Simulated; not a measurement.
Debugging a small convex hull of the In-Sb system (unnamed code's Python interface).

`hull_insb3.py`
```python
'''Stability of In-Sb compounds against each other, after relaxing cells and atoms.'''

from collections import Counter
from dataclasses import dataclass

import dft
import numpy as np
from tabulate import tabulate


@dataclass(frozen=True)
class Settings:
    xc: str = 'PBEsol'
    cutoff: int = 420
    kspacing: float = 0.33
    filling: str = 'gaussian'
    sigma: float = 0.02
    method: str = 'mp2'


cfg = Settings()

PHASES = {
    'InSb3 Pm-3m': (
        [(4.806367, 0.0, 0.0), (0.0, 4.806367, 0.0), (0.0, 0.0, 4.806367)],
        [
            ('In', (0.0, 0.0, 0.0)),
            ('Sb', (0.5, 0.0, 0.5)),
            ('Sb', (0.0, 0.5, 0.5)),
            ('Sb', (0.5, 0.5, 0.0)),
        ],
    ),
    'In2Sb P6_3/mmc': (
        [(5.379904, 0.0, 0.0), (-2.689952, 4.659134, 0.0), (0.0, 0.0, 6.722552)],
        [
            ('In', (2 / 3, 1 / 3, 0.25)),
            ('In', (1 / 3, 2 / 3, 0.75)),
            ('In', (0.0, 0.0, 0.5)),
            ('In', (0.0, 0.0, 0.0)),
            ('Sb', (2 / 3, 1 / 3, 0.75)),
            ('Sb', (1 / 3, 2 / 3, 0.25)),
        ],
    ),
    'In': (
        [(-1.62547, 1.62547, 2.4737), (1.62547, -1.62547, 2.4737), (1.62547, 1.62547, -2.4737)],
        [
            ('In', (0.0, 0.0, 0.0)),
        ],
    ),
    'Sb': (
        [(2.1542, 1.243728, 3.758), (-2.1542, 1.243728, 3.758), (0.0, -2.487456, 3.758)],
        [
            ('Sb', (0.23349, 0.23349, 0.23349)),
            ('Sb', (0.76651, 0.76651, 0.76651)),
        ],
    ),
}


def build(vectors, sites):
    crystal = dft.Crystal(lattice=dft.Lattice.of(vectors))
    for symbol, position in sites:
        crystal = crystal.atom(symbol, position)
    return crystal


def solve(name, crystal):
    calc = (
        crystal.calculation()
        .functional(cfg.xc)
        .basis(cfg.cutoff)
        .kpoints(spacing=cfg.kspacing)
        .occupations(cfg.filling, width=cfg.sigma)
        .correlation(cfg.method)
    )
    calc = calc.relax(force_tolerance=0.01, max_steps=30, cell=True)
    return calc.run(threads=1)


def counts(outcome):
    return Counter(site.symbol for site in outcome.lattice.sites)

def formation_energy(outcome, mu):
    n = counts(outcome)
    return (outcome.report['energy_sigma0_ev'] - sum(k * mu[element] for element, k in n.items())) / sum(n.values())


def main() -> None:
    phases = {name: build(*cell) for name, cell in PHASES.items()}

    done = {name: solve(name, crystal) for name, crystal in phases.items()}

    # chemical potentials of the elements at zero temperature
    references = {'In': 'In', 'Sb': 'Sb'}
    mu = {element: done[name].report['energy_sigma0_ev'] / len(done[name].lattice.sites) for element, name in references.items()}
    points = sorted((counts(o)['Sb'] / len(o.lattice.sites), formation_energy(o, mu), name) for name, o in done.items())

    # walk in x and drop points that lie above the chord
    hull = []
    for x, e, _ in points:
        while len(hull) > 1 and (hull[-1][0] - hull[-2][0]) * (e - hull[-2][1]) - (hull[-1][1] - hull[-2][1]) * (x - hull[-2][0]) <= 0:
            hull.pop()
        hull.append((x, e))
    rows = [(name, x, e, e - np.interp(x, *zip(*hull))) for x, e, name in points]
    print(tabulate(rows, headers=['phase', 'x(Sb)', 'E_form (eV/atom)', 'above hull (eV/atom)'], floatfmt='.4f', tablefmt='github'))
    print('on the hull of these phases:', ', '.join(row[0] for row in rows if row[3] < 1e-6))


if __name__ == '__main__':
    main()
```

```console
$ python hull_insb3.py
Traceback (most recent call last):
  File "hull_insb3.py", line 110, in <module>
    main()
    ~~~~^^
  File "hull_insb3.py", line 91, in main
    done = {name: solve(name, crystal) for name, crystal in phases.items()}
                  ~~~~~^^^^^^^^^^^^^^^
  File "hull_insb3.py", line 77, in solve
    return calc.run(threads=1)
           ~~~~~~~~^^^^^^^^^^^
  ...
dft.RefusalError: invalid value for `correlation`: it needs basis.gaussian or hamiltonian.integrals
```
(Library frames cut from the traceback.)

Why does it end like this?

The fault: a wavefunction method is asked of a plane-wave crystal. The correction:

```diff
--- before
+++ after
@@ -17,3 +17,2 @@
     sigma: float = 0.02
-    method: str = 'mp2'
 
@@ -73,3 +72,2 @@
         .occupations(cfg.filling, width=cfg.sigma)
-        .correlation(cfg.method)
     )
```

The mended script runs so:

```console
$ python hull_insb3.py
| phase          |   x(Sb) |   E_form (eV/atom) |   above hull (eV/atom) |
|----------------|---------|--------------------|------------------------|
| In             |  0.0000 |             0.0000 |                 0.0000 |
| In2Sb P6_3/mmc |  0.3333 |            -0.0355 |                 0.0000 |
| InSb3 Pm-3m    |  0.7500 |             0.1619 |                 0.1752 |
| Sb             |  1.0000 |             0.0000 |                 0.0000 |
on the hull of these phases: In, In2Sb P6_3/mmc, Sb
```

What to keep in mind:
- The cells come from databases of deposited and of computed structures, and not all need be stable phases.
- Differences under about 40 meV an atom lie within the error of mesh and functional, so such verdicts may flip; only the cells listed enter the hull.
- The whole script took 45 s on 1 thread of Arm Neoverse V2 (shared host), peak memory 0.51 GiB.

(Lines on the test bed's own set-up are left out of the output.)
